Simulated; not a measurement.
# AsSe (doublet): PBE, BLYP, r2SCAN, B97M-V, PBE0, B3LYP, wB97M-V over vertical spin and charge gaps, def2-QZVPP

How well do these functionals follow the top wave-function level for AsSe (doublet) over vertical spin and charge gaps?

Program: an electronic-structure code, Gaussian basis. Level of theory: def2-QZVPP, all electrons in the functionals. These are calculated values, not measurements.

To be run: PBE, BLYP, r2SCAN, B97M-V, PBE0, B3LYP, wB97M-V, at charge 0, doublet; charge 0, quartet; charge 1, singlet; charge 1, triplet.

8 further runs of the same task are left out: 8 set aside as unsound or not needed.

## Step 1: The system

The geometry is a PBE0/def2-TZVP stationary point (not a proven minimum). No spin-orbit coupling is included. The filled d shell of As, Se may be among the frozen orbitals whatever the setting's name suggests; the logs give the count.

2 atoms, charge 0, spin multiplicity 2.

Atoms are counted from 1 here; the program's logs count them from 0.

Bond lengths: As1–Se2 2.142 Å.

Coordinates:

```xyz
2
AsSe
As    0.00000    0.00000    0.00000
Se    0.00000    0.00000    2.14190
```

No dispersion term is added; B97M-V, wB97M-V hold VV10 nonlocal correlation. B3LYP takes the VWN-RPA correlation.

The geometry shown and the zero of energy belong to the point charge 0, doublet. The yardstick, RCCSD(T), and other wave-function levels (R restricted, U unrestricted, valence and pair active spaces) come from earlier runs.

## Step 2: PBE, charge 0, doublet

The input, in.yaml:

```yaml
crystal:
  periodic: [false, false, false]
  atoms:
    - {symbol: As, position_ang: [0.000000, 0.000000, 0.000000]}
    - {symbol: Se, position_ang: [0.000000, 0.000000, 2.141900]}
basis:
  gaussian: {orbitals: "def2-QZVPP.json"}
magnetization: {spin_polarized: true, initial_magnetization: 1}
hamiltonian: {xc: {name: PBE}}
output: {orbitals: {seedname: orbitals}}
```

Command:

```console
$ dft run in.yaml --threads 1 --pin off --events-out ev --progress --plain --max-ram 2393MiB
```

Log, cut to the lines that bear on the results:

```text
Functional definition: PBE
  name "PBE"
  cite "Perdew, Burke & Ernzerhof, Phys. Rev. Lett. 77, 3865 (1996) doi:10.1103/PhysRevLett.77.3865"
  parent pbe
[...]
983 factors; their error is unknown
[...]
mean field -126174.93006570 eV, -4636.8431554751 hartree, gradient 2.5e-5 eV, S^2 0.753572; 1 other end points of the search recorded, 0 dependent functions left out
reference -126174.93009373 eV, -4636.8431565052 hartree; 34, 33 occupied and 144, 145 virtual orbitals, 983 factors
Total energy: -126174.93009373 eV, -4636.8431565052 hartree
```

It took 9.5 s on 1 thread of Arm Neoverse V1, shared host; peak memory 0.36 GiB.

From the report: ⟨S²⟩ of the determinant 0.754 (pure doublet: 0.75).

## Step 3: PBE, charge 0, quartet

Edit in.yaml of step 2 so:

```diff
@@ -7,3 +7,3 @@
   gaussian: {orbitals: "def2-QZVPP.json"}
-magnetization: {spin_polarized: true, initial_magnetization: 1}
+magnetization: {spin_polarized: true, initial_magnetization: 3}
 hamiltonian: {xc: {name: PBE}}
```

Same command.

Log, cut to the lines that bear on the results:

```text
Functional definition: PBE
  name "PBE"
  cite "Perdew, Burke & Ernzerhof, Phys. Rev. Lett. 77, 3865 (1996) doi:10.1103/PhysRevLett.77.3865"
  parent pbe
[...]
983 factors; their error is unknown
[...]
mean field -126172.65312662 eV, -4636.7594795075 hartree, gradient 1.3e-5 eV, S^2 3.755800; 8 other end points of the search recorded, 0 dependent functions left out
reference -126172.65315649 eV, -4636.7594806051 hartree; 35, 32 occupied and 143, 146 virtual orbitals, 983 factors
Total energy: -126172.65315649 eV, -4636.7594806051 hartree
```

It took 18 s on 1 thread of Arm Neoverse V1, shared host; peak memory 0.37 GiB.

From the report: ⟨S²⟩ of the determinant 3.756 (pure quartet: 3.75).

From charge 0, doublet: +219.7 kJ/mol.

## Step 4: PBE, charge 1, singlet

Edit in.yaml of step 3 so:

```diff
@@ -7,3 +7,4 @@
   gaussian: {orbitals: "def2-QZVPP.json"}
-magnetization: {spin_polarized: true, initial_magnetization: 3}
+total_charge: 1
+magnetization: {spin_polarized: true, initial_magnetization: 0}
 hamiltonian: {xc: {name: PBE}}
```

The command is unchanged.

Log, cut to the lines that bear on the results:

```text
Functional definition: PBE
  name "PBE"
  cite "Perdew, Burke & Ernzerhof, Phys. Rev. Lett. 77, 3865 (1996) doi:10.1103/PhysRevLett.77.3865"
  parent pbe
[...]
983 factors; their error is unknown
[...]
mean field -126167.24119987 eV, -4636.5605948676 hartree, gradient 7.4e-7 eV, S^2 0.000000; 1 other end points of the search recorded, 0 dependent functions left out
reference -126167.24123172 eV, -4636.5605960381 hartree; 33, 33 occupied and 145, 145 virtual orbitals, 983 factors
Total energy: -126167.24123172 eV, -4636.5605960381 hartree
```

Wall time 6 s (1 thread of Arm Neoverse V1, shared host).

From the report: ⟨S²⟩ of the determinant 0.000 (pure singlet: 0.00).

From charge 0, doublet: +741.9 kJ/mol.

## Step 5: PBE, charge 1, triplet

Edit in.yaml of step 4 so:

```diff
@@ -8,3 +8,3 @@
 total_charge: 1
-magnetization: {spin_polarized: true, initial_magnetization: 0}
+magnetization: {spin_polarized: true, initial_magnetization: 2}
 hamiltonian: {xc: {name: PBE}}
```

The command is unchanged.

Log, cut to the lines that bear on the results:

```text
Functional definition: PBE
  name "PBE"
  cite "Perdew, Burke & Ernzerhof, Phys. Rev. Lett. 77, 3865 (1996) doi:10.1103/PhysRevLett.77.3865"
  parent pbe
[...]
983 factors; their error is unknown
[...]
mean field -126164.84200279 eV, -4636.4724260010 hartree, gradient 2.6e-5 eV, S^2 2.005445; 11 other end points of the search recorded, 0 dependent functions left out
reference -126164.84203689 eV, -4636.4724272542 hartree; 34, 32 occupied and 144, 146 virtual orbitals, 983 factors
Total energy: -126164.84203689 eV, -4636.4724272542 hartree
```

Wall time 39 s (1 thread of Arm Neoverse V1, shared host); peak memory 0.4 GiB.

From the report: ⟨S²⟩ of the determinant 2.005 (pure triplet: 2.00).

From charge 0, doublet: +973.3 kJ/mol.

## Step 6: BLYP, charge 0, doublet

The input, in.yaml:

```yaml
crystal:
  periodic: [false, false, false]
  atoms:
    - {symbol: As, position_ang: [0.000000, 0.000000, 0.000000]}
    - {symbol: Se, position_ang: [0.000000, 0.000000, 2.141900]}
basis:
  gaussian: {orbitals: "def2-QZVPP.json"}
magnetization: {spin_polarized: true, initial_magnetization: 1}
hamiltonian: {xc: {name: BLYP}}
```

The command is unchanged.

Log, cut to the lines that bear on the results:

```text
Functional definition: BLYP
  name "BLYP"
  cite "Becke, Phys. Rev. A 38, 3098 (1988) doi:10.1103/PhysRevA.38.3098"
  cite "Lee, Yang & Parr, Phys. Rev. B 37, 785 (1988) doi:10.1103/PhysRevB.37.785"
[...]
983 factors; their error is unknown
[...]
mean field -126196.42811443 eV, -4637.6331941941 hartree, gradient 3.0e-5 eV, S^2 0.752336; 1 other end points of the search recorded, 0 dependent functions left out
reference -126196.42835196 eV, -4637.6332029231 hartree; 34, 33 occupied and 144, 145 virtual orbitals, 983 factors
Total energy: -126196.42835196 eV, -4637.6332029231 hartree
```

It took 11 s on 1 thread of Arm Neoverse V1, shared host; peak memory 0.36 GiB.

From the report: ⟨S²⟩ of the determinant 0.752 (pure doublet: 0.75).

## Step 7: BLYP, charge 0, quartet

Edit in.yaml of step 6 so:

```diff
@@ -7,3 +7,3 @@
   gaussian: {orbitals: "def2-QZVPP.json"}
-magnetization: {spin_polarized: true, initial_magnetization: 1}
+magnetization: {spin_polarized: true, initial_magnetization: 3}
 hamiltonian: {xc: {name: BLYP}}
```

Launched as before.

Log, cut to the lines that bear on the results:

```text
Functional definition: BLYP
  name "BLYP"
  cite "Becke, Phys. Rev. A 38, 3098 (1988) doi:10.1103/PhysRevA.38.3098"
  cite "Lee, Yang & Parr, Phys. Rev. B 37, 785 (1988) doi:10.1103/PhysRevB.37.785"
[...]
983 factors; their error is unknown
[...]
mean field -126194.02693186 eV, -4637.5449523622 hartree, gradient 1.5e-5 eV, S^2 3.754234; 8 other end points of the search recorded, 0 dependent functions left out
reference -126194.02717229 eV, -4637.5449611978 hartree; 35, 32 occupied and 143, 146 virtual orbitals, 983 factors
Total energy: -126194.02717229 eV, -4637.5449611978 hartree
```

Run time: 18 s. Hardware: 1 thread of Arm Neoverse V1, shared host; peak memory 0.37 GiB.

From the report: ⟨S²⟩ of the determinant 3.754 (pure quartet: 3.75).

From charge 0, doublet: +231.7 kJ/mol.

## Step 8: BLYP, charge 1, singlet

Edit in.yaml of step 7 so:

```diff
@@ -7,3 +7,4 @@
   gaussian: {orbitals: "def2-QZVPP.json"}
-magnetization: {spin_polarized: true, initial_magnetization: 3}
+total_charge: 1
+magnetization: {spin_polarized: true, initial_magnetization: 0}
 hamiltonian: {xc: {name: BLYP}}
```

Launched as before.

Log, cut to the lines that bear on the results:

```text
Functional definition: BLYP
  name "BLYP"
  cite "Becke, Phys. Rev. A 38, 3098 (1988) doi:10.1103/PhysRevA.38.3098"
  cite "Lee, Yang & Parr, Phys. Rev. B 37, 785 (1988) doi:10.1103/PhysRevB.37.785"
[...]
983 factors; their error is unknown
[...]
mean field -126188.91808135 eV, -4637.3572055688 hartree, gradient 2.3e-5 eV, S^2 0.000000; 1 other end points of the search recorded, 0 dependent functions left out
reference -126188.91833133 eV, -4637.3572147556 hartree; 33, 33 occupied and 145, 145 virtual orbitals, 983 factors
Total energy: -126188.91833133 eV, -4637.3572147556 hartree
```

Run time: 6.5 s. Hardware: 1 thread of Arm Neoverse V1, shared host.

From the report: ⟨S²⟩ of the determinant 0.000 (pure singlet: 0.00).

From charge 0, doublet: +724.6 kJ/mol.

## Step 9: BLYP, charge 1, triplet

Edit in.yaml of step 8 so:

```diff
@@ -8,3 +8,3 @@
 total_charge: 1
-magnetization: {spin_polarized: true, initial_magnetization: 0}
+magnetization: {spin_polarized: true, initial_magnetization: 2}
 hamiltonian: {xc: {name: BLYP}}
```

The command is unchanged.

Log, cut to the lines that bear on the results:

```text
Functional definition: BLYP
  name "BLYP"
  cite "Becke, Phys. Rev. A 38, 3098 (1988) doi:10.1103/PhysRevA.38.3098"
  cite "Lee, Yang & Parr, Phys. Rev. B 37, 785 (1988) doi:10.1103/PhysRevB.37.785"
[...]
983 factors; their error is unknown
[...]
mean field -126186.43556150 eV, -4637.2659746472 hartree, gradient 3.8e-5 eV, S^2 2.003842; 12 other end points of the search recorded, 0 dependent functions left out
reference -126186.43581555 eV, -4637.2659839833 hartree; 34, 32 occupied and 144, 146 virtual orbitals, 983 factors
Total energy: -126186.43581555 eV, -4637.2659839833 hartree
```

Wall time 38 s (1 thread of Arm Neoverse V1, shared host); peak memory 0.41 GiB.

From the report: ⟨S²⟩ of the determinant 2.004 (pure triplet: 2.00).

From charge 0, doublet: +964.1 kJ/mol.

## Step 10: r2SCAN, charge 0, doublet

The input, in.yaml:

```yaml
crystal:
  periodic: [false, false, false]
  atoms:
    - {symbol: As, position_ang: [0.000000, 0.000000, 0.000000]}
    - {symbol: Se, position_ang: [0.000000, 0.000000, 2.141900]}
basis:
  gaussian: {orbitals: "def2-QZVPP.json"}
magnetization: {spin_polarized: true, initial_magnetization: 1}
hamiltonian: {xc: {name: r2SCAN}}
```

Same command.

Log, cut to the lines that bear on the results:

```text
Functional definition: r2SCAN
  name "r2SCAN"
  cite "Furness, Kaplan, Ning, Perdew & Sun, J. Phys. Chem. Lett. 11, 8208 (2020) doi:10.1021/acs.jpclett.0c02405"
  cite "Furness, Kaplan, Ning, Perdew & Sun, J. Phys. Chem. Lett. 11, 9248 (2020) doi:10.1021/acs.jpclett.0c03077"
  parent r2scan
[...]
983 factors; their error is unknown
[...]
mean field -126192.97925838 eV, -4637.5064510718 hartree, gradient 4.7e-5 eV, S^2 0.756447; 3 other end points of the search recorded, 0 dependent functions left out
reference -126192.97927001 eV, -4637.5064514994 hartree; 34, 33 occupied and 144, 145 virtual orbitals, 983 factors
Total energy: -126192.97927001 eV, -4637.5064514994 hartree
```

It took 25 s on 1 thread of Arm Neoverse V1, shared host; peak memory 0.37 GiB.

From the report: ⟨S²⟩ of the determinant 0.756 (pure doublet: 0.75).

## Step 11: r2SCAN, charge 0, quartet

Edit in.yaml of step 10 so:

```diff
@@ -7,3 +7,3 @@
   gaussian: {orbitals: "def2-QZVPP.json"}
-magnetization: {spin_polarized: true, initial_magnetization: 1}
+magnetization: {spin_polarized: true, initial_magnetization: 3}
 hamiltonian: {xc: {name: r2SCAN}}
```

Same command.

Log, cut to the lines that bear on the results:

```text
Functional definition: r2SCAN
  name "r2SCAN"
  cite "Furness, Kaplan, Ning, Perdew & Sun, J. Phys. Chem. Lett. 11, 8208 (2020) doi:10.1021/acs.jpclett.0c02405"
  cite "Furness, Kaplan, Ning, Perdew & Sun, J. Phys. Chem. Lett. 11, 9248 (2020) doi:10.1021/acs.jpclett.0c03077"
  parent r2scan
[...]
983 factors; their error is unknown
[...]
mean field -126190.93094692 eV, -4637.4311770143 hartree, gradient 2.3e-5 eV, S^2 3.763912; 6 other end points of the search recorded, 0 dependent functions left out
reference -126190.93095890 eV, -4637.4311774546 hartree; 35, 32 occupied and 143, 146 virtual orbitals, 983 factors
Total energy: -126190.93095890 eV, -4637.4311774546 hartree
```

It took 42 s on 1 thread of Arm Neoverse V1, shared host; peak memory 0.41 GiB.

From the report: ⟨S²⟩ of the determinant 3.764 (pure quartet: 3.75).

From charge 0, doublet: +197.6 kJ/mol.

## Step 12: r2SCAN, charge 1, singlet

Edit in.yaml of step 11 so:

```diff
@@ -7,3 +7,4 @@
   gaussian: {orbitals: "def2-QZVPP.json"}
-magnetization: {spin_polarized: true, initial_magnetization: 3}
+total_charge: 1
+magnetization: {spin_polarized: true, initial_magnetization: 0}
 hamiltonian: {xc: {name: r2SCAN}}
```

Same command.

Log, cut to the lines that bear on the results:

```text
Functional definition: r2SCAN
  name "r2SCAN"
  cite "Furness, Kaplan, Ning, Perdew & Sun, J. Phys. Chem. Lett. 11, 8208 (2020) doi:10.1021/acs.jpclett.0c02405"
  cite "Furness, Kaplan, Ning, Perdew & Sun, J. Phys. Chem. Lett. 11, 9248 (2020) doi:10.1021/acs.jpclett.0c03077"
  parent r2scan
[...]
983 factors; their error is unknown
[...]
mean field -126185.08010985 eV, -4637.2161627177 hartree, gradient 1.2e-5 eV, S^2 0.000000; 2 other end points of the search recorded, 0 dependent functions left out
reference -126185.08012281 eV, -4637.2161631941 hartree; 33, 33 occupied and 145, 145 virtual orbitals, 983 factors
Total energy: -126185.08012281 eV, -4637.2161631941 hartree
```

Run time: 16 s. Hardware: 1 thread of Arm Neoverse V1, shared host; peak memory 0.26 GiB.

From the report: ⟨S²⟩ of the determinant 0.000 (pure singlet: 0.00).

From charge 0, doublet: +762.2 kJ/mol.

## Step 13: r2SCAN, charge 1, triplet

Edit in.yaml of step 12 so:

```diff
@@ -8,3 +8,3 @@
 total_charge: 1
-magnetization: {spin_polarized: true, initial_magnetization: 0}
+magnetization: {spin_polarized: true, initial_magnetization: 2}
 hamiltonian: {xc: {name: r2SCAN}}
```

The command is unchanged.

Log, cut to the lines that bear on the results:

```text
Functional definition: r2SCAN
  name "r2SCAN"
  cite "Furness, Kaplan, Ning, Perdew & Sun, J. Phys. Chem. Lett. 11, 8208 (2020) doi:10.1021/acs.jpclett.0c02405"
  cite "Furness, Kaplan, Ning, Perdew & Sun, J. Phys. Chem. Lett. 11, 9248 (2020) doi:10.1021/acs.jpclett.0c03077"
  parent r2scan
[...]
983 factors; their error is unknown
[...]
mean field -126182.90877661 eV, -4637.1363676929 hartree, gradient 3.8e-5 eV, S^2 2.013100; 12 other end points of the search recorded, 0 dependent functions left out
reference -126182.90879012 eV, -4637.1363681895 hartree; 34, 32 occupied and 144, 146 virtual orbitals, 983 factors
Total energy: -126182.90879012 eV, -4637.1363681895 hartree
```

It took 74 s on 1 thread of Arm Neoverse V1, shared host; peak memory 0.46 GiB.

From the report: ⟨S²⟩ of the determinant 2.013 (pure triplet: 2.00).

From charge 0, doublet: +971.7 kJ/mol.

## Step 14: B97M-V, charge 0, doublet

The input, in.yaml:

```yaml
crystal:
  periodic: [false, false, false]
  atoms:
    - {symbol: As, position_ang: [0.000000, 0.000000, 0.000000]}
    - {symbol: Se, position_ang: [0.000000, 0.000000, 2.141900]}
basis:
  gaussian: {orbitals: "def2-QZVPP.json"}
magnetization: {spin_polarized: true, initial_magnetization: 1}
hamiltonian: {xc: {name: B97M-V}}
```

The command is unchanged.

Log, cut to the lines that bear on the results:

```text
Functional definition: B97M-V
  name "B97M-V"
  cite "Mardirossian & Head-Gordon, J. Chem. Phys. 142, 074111 (2015) doi:10.1063/1.4907719"
  cite "Becke, J. Chem. Phys. 107, 8554 (1997) doi:10.1063/1.475007"
  cite "Vydrov & Van Voorhis, J. Chem. Phys. 133, 244103 (2010) doi:10.1063/1.3521275"
  # Of w^i u^j: cxij and so on, Table III.
[...]
  gx(w, u) = cx00 + cx01*u + cx02*u^2 + (cx10 + cx11*u)*w
[...]
  gos(w, u) = cos00 + cos01*u + cos03*u^3 + cos10*w + cos32*w^3*u^2
[...]
      + integral(e_c_pw_mod_opposite_spin*gos(b97_w_opposite, b97_u_opposite)) + vv10(b, c)
983 factors; their error is unknown
[...]
mean field -126170.12746099 eV, -4636.6666630074 hartree, gradient 2.1e-5 eV, S^2 0.759923; 3 other end points of the search recorded, 0 dependent functions left out
reference -126170.12750168 eV, -4636.6666645028 hartree; 34, 33 occupied and 144, 145 virtual orbitals, 983 factors
Total energy: -126170.12750168 eV, -4636.6666645028 hartree
```

Run time: 36 s. Hardware: 1 thread of Arm Neoverse V1, shared host; peak memory 0.43 GiB.

From the report: ⟨S²⟩ of the determinant 0.760 (pure doublet: 0.75).

## Step 15: B97M-V, charge 0, quartet

Edit in.yaml of step 14 so:

```diff
@@ -7,3 +7,3 @@
   gaussian: {orbitals: "def2-QZVPP.json"}
-magnetization: {spin_polarized: true, initial_magnetization: 1}
+magnetization: {spin_polarized: true, initial_magnetization: 3}
 hamiltonian: {xc: {name: B97M-V}}
```

Launched as before.

Log, cut to the lines that bear on the results:

```text
Functional definition: B97M-V
  name "B97M-V"
  cite "Mardirossian & Head-Gordon, J. Chem. Phys. 142, 074111 (2015) doi:10.1063/1.4907719"
  cite "Becke, J. Chem. Phys. 107, 8554 (1997) doi:10.1063/1.475007"
  cite "Vydrov & Van Voorhis, J. Chem. Phys. 133, 244103 (2010) doi:10.1063/1.3521275"
  # Of w^i u^j: cxij and so on, Table III.
[...]
  gx(w, u) = cx00 + cx01*u + cx02*u^2 + (cx10 + cx11*u)*w
[...]
  gos(w, u) = cos00 + cos01*u + cos03*u^3 + cos10*w + cos32*w^3*u^2
[...]
      + integral(e_c_pw_mod_opposite_spin*gos(b97_w_opposite, b97_u_opposite)) + vv10(b, c)
983 factors; their error is unknown
[...]
mean field -126168.06010908 eV, -4636.5906892261 hartree, gradient 2.4e-5 eV, S^2 3.761896; 8 other end points of the search recorded, 0 dependent functions left out
reference -126168.06015193 eV, -4636.5906908007 hartree; 35, 32 occupied and 143, 146 virtual orbitals, 983 factors
Total energy: -126168.06015193 eV, -4636.5906908007 hartree
```

Wall time 59 s (1 thread of Arm Neoverse V1, shared host); peak memory 0.47 GiB.

From the report: ⟨S²⟩ of the determinant 3.762 (pure quartet: 3.75).

From charge 0, doublet: +199.5 kJ/mol.

## Step 16: B97M-V, charge 1, singlet

Edit in.yaml of step 15 so:

```diff
@@ -7,3 +7,4 @@
   gaussian: {orbitals: "def2-QZVPP.json"}
-magnetization: {spin_polarized: true, initial_magnetization: 3}
+total_charge: 1
+magnetization: {spin_polarized: true, initial_magnetization: 0}
 hamiltonian: {xc: {name: B97M-V}}
```

Same command.

Log, cut to the lines that bear on the results:

```text
Functional definition: B97M-V
  name "B97M-V"
  cite "Mardirossian & Head-Gordon, J. Chem. Phys. 142, 074111 (2015) doi:10.1063/1.4907719"
  cite "Becke, J. Chem. Phys. 107, 8554 (1997) doi:10.1063/1.475007"
  cite "Vydrov & Van Voorhis, J. Chem. Phys. 133, 244103 (2010) doi:10.1063/1.3521275"
  # Of w^i u^j: cxij and so on, Table III.
[...]
  gx(w, u) = cx00 + cx01*u + cx02*u^2 + (cx10 + cx11*u)*w
[...]
  gos(w, u) = cos00 + cos01*u + cos03*u^3 + cos10*w + cos32*w^3*u^2
[...]
      + integral(e_c_pw_mod_opposite_spin*gos(b97_w_opposite, b97_u_opposite)) + vv10(b, c)
983 factors; their error is unknown
[...]
mean field -126162.32406830 eV, -4636.3798936153 hartree, gradient 6.5e-6 eV, S^2 0.000000; 2 other end points of the search recorded, 0 dependent functions left out
reference -126162.32411445 eV, -4636.3798953113 hartree; 33, 33 occupied and 145, 145 virtual orbitals, 983 factors
Total energy: -126162.32411445 eV, -4636.3798953113 hartree
```

It took 25 s on 1 thread of Arm Neoverse V1, shared host; peak memory 0.33 GiB.

From the report: ⟨S²⟩ of the determinant 0.000 (pure singlet: 0.00).

From charge 0, doublet: +752.9 kJ/mol.

## Step 17: B97M-V, charge 1, triplet

Edit in.yaml of step 16 so:

```diff
@@ -8,3 +8,3 @@
 total_charge: 1
-magnetization: {spin_polarized: true, initial_magnetization: 0}
+magnetization: {spin_polarized: true, initial_magnetization: 2}
 hamiltonian: {xc: {name: B97M-V}}
```

Same command.

Log, cut to the lines that bear on the results:

```text
Functional definition: B97M-V
  name "B97M-V"
  cite "Mardirossian & Head-Gordon, J. Chem. Phys. 142, 074111 (2015) doi:10.1063/1.4907719"
  cite "Becke, J. Chem. Phys. 107, 8554 (1997) doi:10.1063/1.475007"
  cite "Vydrov & Van Voorhis, J. Chem. Phys. 133, 244103 (2010) doi:10.1063/1.3521275"
  # Of w^i u^j: cxij and so on, Table III.
[...]
  gx(w, u) = cx00 + cx01*u + cx02*u^2 + (cx10 + cx11*u)*w
[...]
      + integral(e_c_pw_mod_opposite_spin*gos(b97_w_opposite, b97_u_opposite)) + vv10(b, c)
983 factors; their error is unknown
[...]
mean field -126160.15693413 eV, -4636.3002529035 hartree, gradient 8.2e-5 eV, S^2 2.009501; 11 other end points of the search recorded, 0 dependent functions left out
reference -126160.15698283 eV, -4636.3002546931 hartree; 34, 32 occupied and 144, 146 virtual orbitals, 983 factors
Total energy: -126160.15698283 eV, -4636.3002546931 hartree
```

Run time: 1.7 min. Hardware: 1 thread of Arm Neoverse V1, shared host; peak memory 0.52 GiB.

From the report: ⟨S²⟩ of the determinant 2.010 (pure triplet: 2.00).

From charge 0, doublet: +962.0 kJ/mol.

## Step 18: PBE0, charge 0, doublet

The input, in.yaml:

```yaml
crystal:
  periodic: [false, false, false]
  atoms:
    - {symbol: As, position_ang: [0.000000, 0.000000, 0.000000]}
    - {symbol: Se, position_ang: [0.000000, 0.000000, 2.141900]}
basis:
  gaussian: {orbitals: "def2-QZVPP.json"}
magnetization: {spin_polarized: true, initial_magnetization: 1}
hamiltonian: {xc: {name: PBE0}}
output: {orbitals: {seedname: orbitals}}
```

Launched as before.

Log, cut to the lines that bear on the results:

```text
Functional definition: PBE0
  name "PBE0"
  cite "Adamo & Barone, J. Chem. Phys. 110, 6158 (1999) doi:10.1063/1.478522"
  cite "Perdew, Burke & Ernzerhof, Phys. Rev. Lett. 77, 3865 (1996) doi:10.1103/PhysRevLett.77.3865"
  parent pbe
[...]
1114 factors; their error is unknown
[...]
mean field -126178.40039368 eV, -4636.9706876763 hartree, gradient 2.6e-5 eV, S^2 0.758459; 3 other end points of the search recorded, 0 dependent functions left out
reference -126178.40041472 eV, -4636.9706884494 hartree; 34, 33 occupied and 144, 145 virtual orbitals, 1114 factors
Total energy: -126178.40041472 eV, -4636.9706884494 hartree
```

Wall time 22 s (1 thread of Arm Neoverse V1, shared host); peak memory 0.5 GiB.

From the report: ⟨S²⟩ of the determinant 0.758 (pure doublet: 0.75).

[end of part 1 of 2]
